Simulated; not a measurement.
# C₃H₉Al: single points with varied inputs

Aim: run C₃H₉Al under a spread of inputs, and see what each costs and gives.

Computed with an electronic-structure code, Gaussian basis. Level: the settings change from run to run.

## (1) The geometry

An earlier PBE0-D4 in a triple-zeta def2 set relaxation fixed the geometry.

SMILES `CC[CH2][AlH2]`, 13 atoms, charge 0, spin multiplicity 1.

Atoms are counted from 1 here; the program's logs count them from 0.

Bond lengths: C1–C2 1.521 Å, C1–H5 1.094 Å, C1–H6 1.093 Å, C1–H7 1.094 Å, C2–C3 1.528 Å, C2–H8 1.096 Å, C2–H9 1.096 Å, C3–Al4 1.958 Å, C3–H10 1.100 Å, C3–H11 1.100 Å, Al4–H12 1.591 Å, Al4–H13 1.592 Å. Angles: C2–C1–H5 110.9°, C2–C1–H6 111.8°, C2–C1–H7 110.9°, H5–C1–H6 107.8°, H5–C1–H7 107.4°, H6–C1–H7 107.8°, C1–C2–C3 113.4°, C1–C2–H8 109.2°, C1–C2–H9 109.2°, C3–C2–H8 109.8°, C3–C2–H9 109.8°, H8–C2–H9 105.2°, C2–C3–Al4 117.0°, C2–C3–H10 110.0°, C2–C3–H11 110.0°, Al4–C3–H10 107.5°, Al4–C3–H11 107.6°, H10–C3–H11 103.9° and more.

## (2) CCSD/aug-cc-pVDZ

Set apart from the defaults: charge +1, multiplicity 2, density fitting with def2-universal-jkfit, correlated electrons set to outside_noble_gas.

File in.yaml:

```yaml
crystal:
  periodic: [false, false, false]
  atoms:
    - {symbol: C, position_ang: [-0.935537, 1.364844, -1.007583]}
    - {symbol: C, position_ang: [-0.455613, 0.558470, 0.188856]}
    - {symbol: C, position_ang: [0.479409, -0.589001, -0.188586]}
    - {symbol: Al, position_ang: [1.160344, -1.698900, 1.273011]}
    - {symbol: H, position_ang: [-1.478119, 0.729643, -1.713666]}
    - {symbol: H, position_ang: [-1.601969, 2.178255, -0.708163]}
    - {symbol: H, position_ang: [-0.090838, 1.804406, -1.545810]}
    - {symbol: H, position_ang: [-1.324014, 0.166323, 0.730467]}
    - {symbol: H, position_ang: [0.046357, 1.228094, 0.896566]}
    - {symbol: H, position_ang: [1.347404, -0.200684, -0.742321]}
    - {symbol: H, position_ang: [-0.015760, -1.256705, -0.909526]}
    - {symbol: H, position_ang: [2.135399, -2.916606, 0.958132]}
    - {symbol: H, position_ang: [0.753335, -1.402840, 2.783422]}
basis:
  gaussian: {orbitals: aug-cc-pVDZ, fitting: {mean_field: def2-universal-jkfit}}
total_charge: 1
magnetization: {spin_polarized: true, initial_magnetization: 1}
hamiltonian: {xc: {name: HF}}
correlation: {method: ccsd, electrons: outside_noble_gas}
```

Launch:

```
$ dft run in.yaml --threads 4 --pin off --events-out ev --progress --plain --max-ram 10444MiB
```

Log:

```text
Functional definition: HF
  name "HF"
  cite "Fock, Z. Phys. 61, 126 (1930) doi:10.1007/BF01340294"
  parent pbe
  exchange = exact_x
  correlation = 0
515 factors; integrals over basis functions are off by at most 4.0e-1 eV
mean field evaluation 1: about -9795.2597 eV, gradient 4.3e1 eV
mean field evaluation 2: about -9797.7984 eV, gradient 3.8e1 eV
mean field evaluation 4: about -9806.5494 eV, gradient 2.8e0 eV
mean field evaluation 8: about -9807.5670 eV, gradient 1.1e0 eV
mean field evaluation 16: about -9797.7997 eV, gradient 3.8e1 eV
mean field evaluation 32: about -9807.6439 eV, gradient 1.5e0 eV
mean field evaluation 64: about -9805.1208 eV, gradient 1.6e0 eV
mean field evaluation 96: about -9804.8695 eV, gradient 5.1e-1 eV
mean field evaluation 128: about -9805.1077 eV, gradient 2.1e-1 eV
mean field evaluation 160: about -9803.5797 eV, gradient 3.8e0 eV
mean field evaluation 192: about -9800.4941 eV, gradient 5.1e0 eV
mean field evaluation 224: about -9800.9009 eV, gradient 5.7e0 eV
mean field -9807.68253235 eV, -360.4256851779 hartree, gradient 2.5e-6 eV, S^2 0.763937; 5 other end points of the search recorded, 0 dependent functions left out
determinant -9807.68253235 eV, -360.4256851779 hartree, with singles and doubles -9822.99294939 eV, -360.9883326263 hartree
determinant -9806.43490851 eV, -360.3798358476 hartree, with singles and doubles -9821.88290417 eV, -360.9475392168 hartree
determinant -9805.11024097 eV, -360.3311552133 hartree, with singles and doubles -9820.76503452 eV, -360.9064582649 hartree
8 core orbitals not correlated: weight in the atoms' cores, before any rotation towards them, 1.000 or more for the frozen orbitals, at most 0.000 for the correlated occupied ones
reference -9807.68253235 eV, -360.4256851779 hartree; 12, 11 occupied and 157, 158 virtual orbitals, 515 factors
second order -13.43474724 eV of doubles, -0.00000000 eV of singles
cycle   1  -15.23468219 eV  change   -5.9e-1 eV  update   2.6e-2
cycle   2  -15.25648405 eV  change   -2.2e-2 eV  update   6.9e-3
cycle   3  -15.25996995 eV  change   -3.5e-3 eV  update   3.3e-3
cycle   4  -15.26230710 eV  change   -2.3e-3 eV  update   1.7e-3
cycle   5  -15.26338516 eV  change   -1.1e-3 eV  update   1.1e-3
cycle   6  -15.26405517 eV  change   -6.7e-4 eV  update   6.9e-4
cycle   7  -15.26434858 eV  change   -2.9e-4 eV  update   4.8e-4
cycle   8  -15.26433089 eV  change    1.8e-5 eV  update   3.4e-4
cycle   9  -15.26414464 eV  change    1.9e-4 eV  update   2.0e-4
cycle  10  -15.26411289 eV  change    3.2e-5 eV  update   8.6e-5
cycle  11  -15.26413387 eV  change   -2.1e-5 eV  update   4.8e-5
cycle  12  -15.26414390 eV  change   -1.0e-5 eV  update   3.0e-5
cycle  13  -15.26414605 eV  change   -2.1e-6 eV  update   1.8e-5
Total energy: -9822.94667840 eV, -360.9866321988 hartree
```

Run time: 34 s. Hardware: 4 threads of Intel Xeon Platinum 8488C, shared host; peak memory 3.8 GiB.

⟨S²⟩ 0.764, T1 0.021.

## (3) BHLYP/def2-SVP

Options: density fitting with def2-universal-jkfit, the search for lower states set to off.

in.yaml, as its differences from that of step 2:

```diff
@@ -17,6 +17,5 @@
 basis:
-  gaussian: {orbitals: aug-cc-pVDZ, fitting: {mean_field: def2-universal-jkfit}}
-total_charge: 1
-magnetization: {spin_polarized: true, initial_magnetization: 1}
-hamiltonian: {xc: {name: HF}}
-correlation: {method: ccsd, electrons: outside_noble_gas}
+  gaussian: {orbitals: def2-SVP, fitting: {mean_field: def2-universal-jkfit}}
+hamiltonian: {xc: {name: BHLYP}}
+scf: {lower_state_search: off}
+output: {forces: true}
```

The command is unchanged.

Log:

```text
Functional definition: BHLYP
  name "BHLYP"
  cite "Becke, J. Chem. Phys. 98, 1372 (1993) doi:10.1063/1.464304"
  cite "Becke, Phys. Rev. A 38, 3098 (1988) doi:10.1103/PhysRevA.38.3098"
  cite "Lee, Yang & Parr, Phys. Rev. B 37, 785 (1988) doi:10.1103/PhysRevB.37.785"
  parameter a = 0.5
  exchange = (1 - a)*b88_x + a*exact_x
  correlation = lyp_c
these checks for a lower state are left out or cut short: stability, starts, cluster_reference, orbital_swaps, neighbouring_geometries, increment
515 factors; integrals over basis functions are off by at most 4.0e-1 eV
mean field evaluation 1: about -9842.5396 eV, gradient 4.6e1 eV
mean field evaluation 2: about -9843.3193 eV, gradient 4.2e1 eV
mean field evaluation 4: about -9847.8600 eV, gradient 1.2e0 eV
mean field evaluation 8: about -9847.8653 eV, gradient 1.2e-2 eV
mean field -9847.86527996 eV, -361.9023739157 hartree, gradient 2.6e-6 eV, S^2 0.000000; 0 other end points of the search recorded, 0 dependent functions left out
the calculation of the forces begins
reference -9847.86546403 eV, -361.9023806800 hartree; 20, 20 occupied and 85, 85 virtual orbitals, 515 factors
Total energy: -9847.86546403 eV, -361.9023806800 hartree
Atom 0 at    -0.935537     1.364844    -1.007583 Å, force    -0.004065    -0.001116     0.041530 eV/Å
Atom 1 at    -0.455613     0.558470     0.188856 Å, force    -0.003130     0.014717    -0.067669 eV/Å
Atom 2 at     0.479409    -0.589001    -0.188586 Å, force     0.020637    -0.034508     0.045502 eV/Å
Atom 3 at     1.160344    -1.698900     1.273011 Å, force     0.073140    -0.113741     0.127100 eV/Å
Atom 4 at    -1.478119     0.729643    -1.713666 Å, force    -0.022119    -0.009037    -0.027204 eV/Å
Atom 5 at    -1.601969     2.178255    -0.708163 Å, force    -0.021356     0.027319     0.002447 eV/Å
Atom 6 at    -0.090838     1.804406    -1.545810 Å, force     0.018138     0.022262    -0.022331 eV/Å
Atom 7 at    -1.324014     0.166323     0.730467 Å, force    -0.025126    -0.001008     0.012503 eV/Å
Atom 8 at     0.046357     1.228094     0.896566 Å, force     0.004804     0.022438     0.016266 eV/Å
Atom 9 at     1.347404    -0.200684    -0.742321 Å, force     0.013006     0.005354    -0.011108 eV/Å
Atom 10 at    -0.015760    -1.256705    -0.909526 Å, force    -0.006742    -0.009818    -0.013075 eV/Å
Atom 11 at     2.135399    -2.916606     0.958132 Å, force    -0.092551     0.115045     0.034023 eV/Å
Atom 12 at     0.753335    -1.402840     2.783422 Å, force     0.045365    -0.037906    -0.137983 eV/Å
Dipole moment:    -0.046186     0.076181    -0.105169 e Å
Checks for a lower state left out: stability, starts, cluster_reference, orbital_swaps, neighbouring_geometries, increment
```

It took 0.5 s on 4 threads of Intel Xeon Platinum 8488C, shared host.

Largest force 0.186 eV/Å, dipole 0.66 D.

## (4) PBE0/def2-TZVP

Options: atoms shaken by 0.08 Å.

File in.yaml:

```yaml
crystal:
  periodic: [false, false, false]
  atoms:
    - {symbol: C, position_ang: [-1.026106, 1.465398, -1.052894]}
    - {symbol: C, position_ang: [-0.526628, 0.684875, 0.187748]}
    - {symbol: C, position_ang: [0.475450, -0.315890, -0.028107]}
    - {symbol: Al, position_ang: [1.276627, -1.783755, 1.200286]}
    - {symbol: H, position_ang: [-1.436038, 0.843398, -1.601851]}
    - {symbol: H, position_ang: [-1.659304, 2.381271, -0.746685]}
    - {symbol: H, position_ang: [-0.057522, 1.927495, -1.609821]}
    - {symbol: H, position_ang: [-1.205085, 0.189954, 0.800746]}
    - {symbol: H, position_ang: [0.142927, 1.255302, 0.827500]}
    - {symbol: H, position_ang: [1.334070, -0.264907, -0.622257]}
    - {symbol: H, position_ang: [-0.053748, -1.255029, -0.941680]}
    - {symbol: H, position_ang: [2.212839, -2.849101, 1.011523]}
    - {symbol: H, position_ang: [0.737911, -1.381725, 2.785339]}
basis:
  gaussian: {orbitals: def2-TZVP}
hamiltonian: {xc: {name: PBE0}}
output: {forces: true}
```

Same command.

Log:

```text
Functional definition: PBE0
  name "PBE0"
  cite "Adamo & Barone, J. Chem. Phys. 110, 6158 (1999) doi:10.1063/1.478522"
  cite "Perdew, Burke & Ernzerhof, Phys. Rev. Lett. 77, 3865 (1996) doi:10.1103/PhysRevLett.77.3865"
  parent pbe
  parameter a = 0.25
  parameter kappa = 0.804
  parameter beta = 0.06672455060314922
  exchange = (1 - a)*pbe_x(kappa = kappa, mu = beta*pi^2/3) + a*exact_x
  correlation = pbe_c(beta = beta)
1215 factors; their error is unknown
mean field evaluation 1: about -9833.1771 eV, gradient 7.0e1 eV
mean field evaluation 2: about -9816.9187 eV, gradient 1.0e2 eV
mean field evaluation 4: about -9845.1197 eV, gradient 6.4e0 eV
mean field evaluation 8: about -9845.2148 eV, gradient 7.2e-2 eV
mean field evaluation 16: about -9845.2121 eV, gradient 3.9e-5 eV
mean field -9845.21207525 eV, -361.8048704411 hartree, gradient 3.9e-5 eV, S^2 0.000000; 0 other end points of the search recorded, 0 dependent functions left out
the calculation of the forces begins
reference -9845.21211449 eV, -361.8048718832 hartree; 20, 20 occupied and 164, 164 virtual orbitals, 1215 factors
Total energy: -9845.21211449 eV, -361.8048718832 hartree
Atom 0 at    -1.026106     1.465398    -1.052894 Å, force     5.897748     7.615630     5.818366 eV/Å
Atom 1 at    -0.526628     0.684875     0.187748 Å, force     1.857790     2.256838    -0.423805 eV/Å
Atom 2 at     0.475450    -0.315890    -0.028107 Å, force    -0.228152    -7.786481    -2.698216 eV/Å
Atom 3 at     1.276627    -1.783755     1.200286 Å, force    -3.514633     4.022466     1.676982 eV/Å
Atom 4 at    -1.436038     0.843398    -1.601851 Å, force    -4.403101    -5.602948    -5.750661 eV/Å
Atom 5 at    -1.659304     2.381271    -0.746685 Å, force     0.706574    -1.636557    -0.621164 eV/Å
Atom 6 at    -0.057522     1.927495    -1.609821 Å, force    -2.242243    -1.136941     1.190244 eV/Å
Atom 7 at    -1.205085     0.189954     0.800746 Å, force    -2.054220    -0.119243     1.002336 eV/Å
Atom 8 at     0.142927     1.255302     0.827500 Å, force    -0.871215     1.458357     0.613073 eV/Å
Atom 9 at     1.334070    -0.264907    -0.622257 Å, force     1.461471     1.682943    -1.395166 eV/Å
Atom 10 at    -0.053748    -1.255029    -0.941680 Å, force     1.139358     1.867981     2.280191 eV/Å
Atom 11 at     2.212839    -2.849101     1.011523 Å, force     1.771842    -1.984197    -0.772140 eV/Å
Atom 12 at     0.737911    -1.381725     2.785339 Å, force     0.478780    -0.637848    -0.920040 eV/Å
Dipole moment:     0.107197    -0.041665    -0.215059 e Å
```

Wall time 1.7 s (4 threads of Intel Xeon Platinum 8488C, shared host).

Largest force 11.253 eV/Å, dipole 1.17 D.

## (5) revPBE/def2-mTZVP

Set apart from the defaults: charge +1, multiplicity 2, atoms shaken by 0.15 Å, D3(BJ) dispersion.

File in.yaml:

```yaml
crystal:
  periodic: [false, false, false]
  atoms:
    - {symbol: C, position_ang: [-0.911709, 1.526968, -0.877209]}
    - {symbol: C, position_ang: [-0.334780, 0.663488, 0.100450]}
    - {symbol: C, position_ang: [0.576661, -0.681236, -0.252637]}
    - {symbol: Al, position_ang: [1.277919, -1.828141, 1.096192]}
    - {symbol: H, position_ang: [-1.417019, 0.877807, -1.809134]}
    - {symbol: H, position_ang: [-1.640394, 2.300654, -0.771295]}
    - {symbol: H, position_ang: [-0.148184, 2.017033, -1.593329]}
    - {symbol: H, position_ang: [-1.418632, 0.133569, 0.631096]}
    - {symbol: H, position_ang: [-0.028996, 1.291888, 0.941264]}
    - {symbol: H, position_ang: [1.570983, -0.282165, -0.985838]}
    - {symbol: H, position_ang: [-0.098200, -1.527422, -0.960913]}
    - {symbol: H, position_ang: [1.956475, -2.840613, 0.885433]}
    - {symbol: H, position_ang: [0.722544, -1.703752, 2.859662]}
basis:
  gaussian: {orbitals: def2-mTZVP}
total_charge: 1
magnetization: {spin_polarized: true, initial_magnetization: 1}
hamiltonian: {xc: {name: revPBE}, dispersion: d3bj}
output: {forces: true}
```

The command is unchanged.

Log:

```text
Functional definition: revPBE
  name "revPBE"
  cite "Zhang & Yang, Phys. Rev. Lett. 80, 890 (1998) doi:10.1103/PhysRevLett.80.890"
  cite "Perdew, Burke & Ernzerhof, Phys. Rev. Lett. 77, 3865 (1996) doi:10.1103/PhysRevLett.77.3865"
  parameter kappa = 1.245
  parameter beta = 0.06672455060314922
  exchange = pbe_x(kappa = kappa, mu = beta*pi^2/3)
  correlation = pbe_c(beta = beta)
1179 factors; their error is unknown
mean field evaluation 1: about -9809.4943 eV, gradient 7.5e1 eV
mean field evaluation 2: about -9547.7320 eV, gradient 1.6e2 eV
mean field evaluation 4: about -9834.8332 eV, gradient 2.4e1 eV
mean field evaluation 8: about -9838.8325 eV, gradient 6.9e0 eV
mean field evaluation 16: about -9839.5347 eV, gradient 2.6e-1 eV
mean field evaluation 32: about -9839.2986 eV, gradient 2.2e0 eV
mean field -9839.53497498 eV, -361.5962408540 hartree, gradient 1.1e-5 eV, S^2 0.754818; 5 other end points of the search recorded, 0 dependent functions left out
the calculation of the forces begins
reference -9839.53503803 eV, -361.5962431711 hartree; 20, 19 occupied and 86, 87 virtual orbitals, 1179 factors
Total energy: -9840.11422183 eV, -361.6175277832 hartree
Atom 0 at    -0.911709     1.526968    -0.877209 Å, force    -0.447456    -0.946912    -6.716991 eV/Å
Atom 1 at    -0.334780     0.663488     0.100450 Å, force    -1.509699    -3.261133     2.571725 eV/Å
Atom 2 at     0.576661    -0.681236    -0.252637 Å, force    -1.446749     2.219586    -3.372113 eV/Å
Atom 3 at     1.277919    -1.828141     1.096192 Å, force    -4.992201     6.980588     3.095061 eV/Å
Atom 4 at    -1.417019     0.877807    -1.809134 Å, force     0.890838     1.005213     1.773320 eV/Å
Atom 5 at    -1.640394     2.300654    -0.771295 Å, force    -0.603722     0.566306     1.437582 eV/Å
Atom 6 at    -0.148184     2.017033    -1.593329 Å, force    -0.171635    -0.420825     0.828181 eV/Å
Atom 7 at    -1.418632     0.133569     0.631096 Å, force     2.306427     0.928206    -0.945512 eV/Å
Atom 8 at    -0.028996     1.291888     0.941264 Å, force     0.802531    -0.391367     0.450914 eV/Å
Atom 9 at     1.570983    -0.282165    -0.985838 Å, force    -2.214722    -1.165404     1.931595 eV/Å
Atom 10 at    -0.098200    -1.527422    -0.960913 Å, force     1.629711     2.377056     1.557134 eV/Å
Atom 11 at     1.956475    -2.840613     0.885433 Å, force     5.552980    -8.071429    -1.632365 eV/Å
Atom 12 at     0.722544    -1.703752     2.859662 Å, force     0.203696     0.180116    -0.978531 eV/Å
Dipole moment:     0.078905    -0.070397     0.107301 e Å
```

It took 3 s on 4 threads of Intel Xeon Platinum 8488C, shared host.

Largest force 9.932 eV/Å, ⟨S²⟩ 0.755.

## (6) LC-wPBE/6-31G

This run has charge +1, multiplicity 2, a grid of angular degree 23.

File in.yaml:

```yaml
crystal:
  periodic: [false, false, false]
  atoms:
    - {symbol: C, position_ang: [-0.935537, 1.364844, -1.007583]}
    - {symbol: C, position_ang: [-0.455613, 0.558470, 0.188856]}
    - {symbol: C, position_ang: [0.479409, -0.589001, -0.188586]}
    - {symbol: Al, position_ang: [1.160344, -1.698900, 1.273011]}
    - {symbol: H, position_ang: [-1.478119, 0.729643, -1.713666]}
    - {symbol: H, position_ang: [-1.601969, 2.178255, -0.708163]}
    - {symbol: H, position_ang: [-0.090838, 1.804406, -1.545810]}
    - {symbol: H, position_ang: [-1.324014, 0.166323, 0.730467]}
    - {symbol: H, position_ang: [0.046357, 1.228094, 0.896566]}
    - {symbol: H, position_ang: [1.347404, -0.200684, -0.742321]}
    - {symbol: H, position_ang: [-0.015760, -1.256705, -0.909526]}
    - {symbol: H, position_ang: [2.135399, -2.916606, 0.958132]}
    - {symbol: H, position_ang: [0.753335, -1.402840, 2.783422]}
basis:
  gaussian: {orbitals: 6-31G, final_grid: {core_spheres: 8, valence_spheres: 7, degree: 23}}
total_charge: 1
magnetization: {spin_polarized: true, initial_magnetization: 1}
hamiltonian: {xc: {name: LC-wPBE}}
output: {forces: true}
```

Launched as before.

Log:

```text
Functional definition: LC-wPBE
  name "LC-wPBE"
  cite "Vydrov & Scuseria, J. Chem. Phys. 125, 234109 (2006) doi:10.1063/1.2409292"
  cite "Heyd & Scuseria, J. Chem. Phys. 120, 7274 (2004) doi:10.1063/1.1668634"
  cite "Ernzerhof & Perdew, J. Chem. Phys. 109, 3313 (1998) doi:10.1063/1.476928"
  cite "Perdew, Burke & Ernzerhof, Phys. Rev. Lett. 77, 3865 (1996) doi:10.1103/PhysRevLett.77.3865"
  parent pbe
  parameter omega = 0.4/bohr
  exchange = pbe_x_sr(omega) + exact_x_lr(omega)
  correlation = pbe_c
807 factors; integrals over basis functions are off by at most 1.8e-4 eV
376 factors; integrals over basis functions are off by at most 1.6e-5 eV
mean field evaluation 1: about -9828.4068 eV, gradient 4.0e1 eV
mean field evaluation 2: about -9825.8979 eV, gradient 4.5e1 eV
mean field evaluation 4: about -9837.8028 eV, gradient 2.1e0 eV
mean field evaluation 8: about -9838.3828 eV, gradient 1.2e0 eV
mean field evaluation 16: about -9838.6225 eV, gradient 1.0e-1 eV
mean field evaluation 32: about -9838.3865 eV, gradient 1.3e0 eV
mean field -9838.62259641 eV, -361.5627115601 hartree, gradient 5.2e-5 eV, S^2 0.755820; 2 other end points of the search recorded, 0 dependent functions left out
the calculation of the forces begins
reference -9838.62259642 eV, -361.5627115603 hartree; 20, 19 occupied and 38, 39 virtual orbitals, 807 factors
Total energy: -9838.62259642 eV, -361.5627115603 hartree
Atom 0 at    -0.935537     1.364844    -1.007583 Å, force     0.281833    -0.113915    -1.609863 eV/Å
Atom 1 at    -0.455613     0.558470     0.188856 Å, force     0.489090    -1.052175     2.702970 eV/Å
Atom 2 at     0.479409    -0.589001    -0.188586 Å, force    -2.100803     3.350302    -4.052749 eV/Å
Atom 3 at     1.160344    -1.698900     1.273011 Å, force     1.069379    -1.775472     2.512672 eV/Å
Atom 4 at    -1.478119     0.729643    -1.713666 Å, force    -0.050711     0.070441     0.018503 eV/Å
Atom 5 at    -1.601969     2.178255    -0.708163 Å, force     0.087444    -0.172973     0.384978 eV/Å
Atom 6 at    -0.090838     1.804406    -1.545810 Å, force    -0.058015     0.064539     0.017963 eV/Å
Atom 7 at    -1.324014     0.166323     0.730467 Å, force    -0.119186     0.026891    -0.149260 eV/Å
Atom 8 at     0.046357     1.228094     0.896566 Å, force     0.024750     0.137301    -0.131499 eV/Å
Atom 9 at     1.347404    -0.200684    -0.742321 Å, force     0.785163    -0.284237     0.669048 eV/Å
Atom 10 at    -0.015760    -1.256705    -0.909526 Å, force    -0.016433    -0.904045     0.570795 eV/Å
Atom 11 at     2.135399    -2.916606     0.958132 Å, force    -0.062499     0.182918    -0.660525 eV/Å
Atom 12 at     0.753335    -1.402840     2.783422 Å, force    -0.330013     0.470426    -0.273034 eV/Å
Dipole moment:     0.221233    -0.285518     0.000248 e Å
```

Run time: 1.1 s. Hardware: 4 threads of Intel Xeon Platinum 8488C, shared host.

Largest force 5.662 eV/Å, ⟨S²⟩ 0.756.

## (7) r2SCAN50/aug-cc-pVDZ

This run has coordinates scaled by 0.96, density fitting with def2-universal-jkfit, a grid of angular degree 47.

File in.yaml:

```yaml
crystal:
  periodic: [false, false, false]
  atoms:
    - {symbol: C, position_ang: [-0.898115, 1.310250, -0.967280]}
    - {symbol: C, position_ang: [-0.437388, 0.536131, 0.181301]}
    - {symbol: C, position_ang: [0.460233, -0.565441, -0.181042]}
    - {symbol: Al, position_ang: [1.113930, -1.630944, 1.222090]}
    - {symbol: H, position_ang: [-1.418994, 0.700457, -1.645119]}
    - {symbol: H, position_ang: [-1.537890, 2.091125, -0.679836]}
    - {symbol: H, position_ang: [-0.087204, 1.732230, -1.483978]}
    - {symbol: H, position_ang: [-1.271054, 0.159670, 0.701249]}
    - {symbol: H, position_ang: [0.044503, 1.178970, 0.860704]}
    - {symbol: H, position_ang: [1.293508, -0.192656, -0.712628]}
    - {symbol: H, position_ang: [-0.015130, -1.206437, -0.873144]}
    - {symbol: H, position_ang: [2.049983, -2.799942, 0.919806]}
    - {symbol: H, position_ang: [0.723202, -1.346726, 2.672085]}
basis:
  gaussian: {orbitals: aug-cc-pVDZ, fitting: {mean_field: def2-universal-jkfit}, final_grid: {core_spheres: 20, valence_spheres: 16, degree: 47}}
hamiltonian: {xc: {name: r2SCAN50}}
```

Same command.

Log:

```text
Functional definition: r2SCAN50
  name "r2SCAN50"
  cite "Bursch, Neugebauer, Ehlert & Grimme, J. Chem. Phys. 156, 134105 (2022) doi:10.1063/5.0086040"
  cite "Furness, Kaplan, Ning, Perdew & Sun, J. Phys. Chem. Lett. 11, 8208 (2020) doi:10.1021/acs.jpclett.0c02405"
  cite "Furness, Kaplan, Ning, Perdew & Sun, J. Phys. Chem. Lett. 11, 9248 (2020) doi:10.1021/acs.jpclett.0c03077"
  parent r2scan
  parameter a = 0.5
  parameter k0 = 0.174
  parameter k1 = 0.065
  parameter a1 = 4.9479
  exchange = (1 - a)*r2scan_x(k0 = k0, k1 = k1, a1 = a1) + a*exact_x
  correlation = r2scan_c
515 factors; integrals over basis functions are off by at most 3.7e-1 eV
mean field evaluation 1: about -9841.7074 eV, gradient 6.1e1 eV
mean field evaluation 2: about -9843.1072 eV, gradient 5.5e1 eV
mean field evaluation 4: about -9850.7391 eV, gradient 1.5e0 eV
mean field evaluation 8: about -9850.7472 eV, gradient 1.3e-2 eV
mean field -9850.74716513 eV, -362.0082812422 hartree, gradient 1.6e-5 eV, S^2 0.000000; 0 other end points of the search recorded, 0 dependent functions left out
reference -9850.74718297 eV, -362.0082818979 hartree; 20, 20 occupied and 157, 157 virtual orbitals, 515 factors
Total energy: -9850.74718297 eV, -362.0082818979 hartree
```

Wall time 2.2 s (4 threads of Intel Xeon Platinum 8488C, shared host).

(Continued in part 2 of 2.)
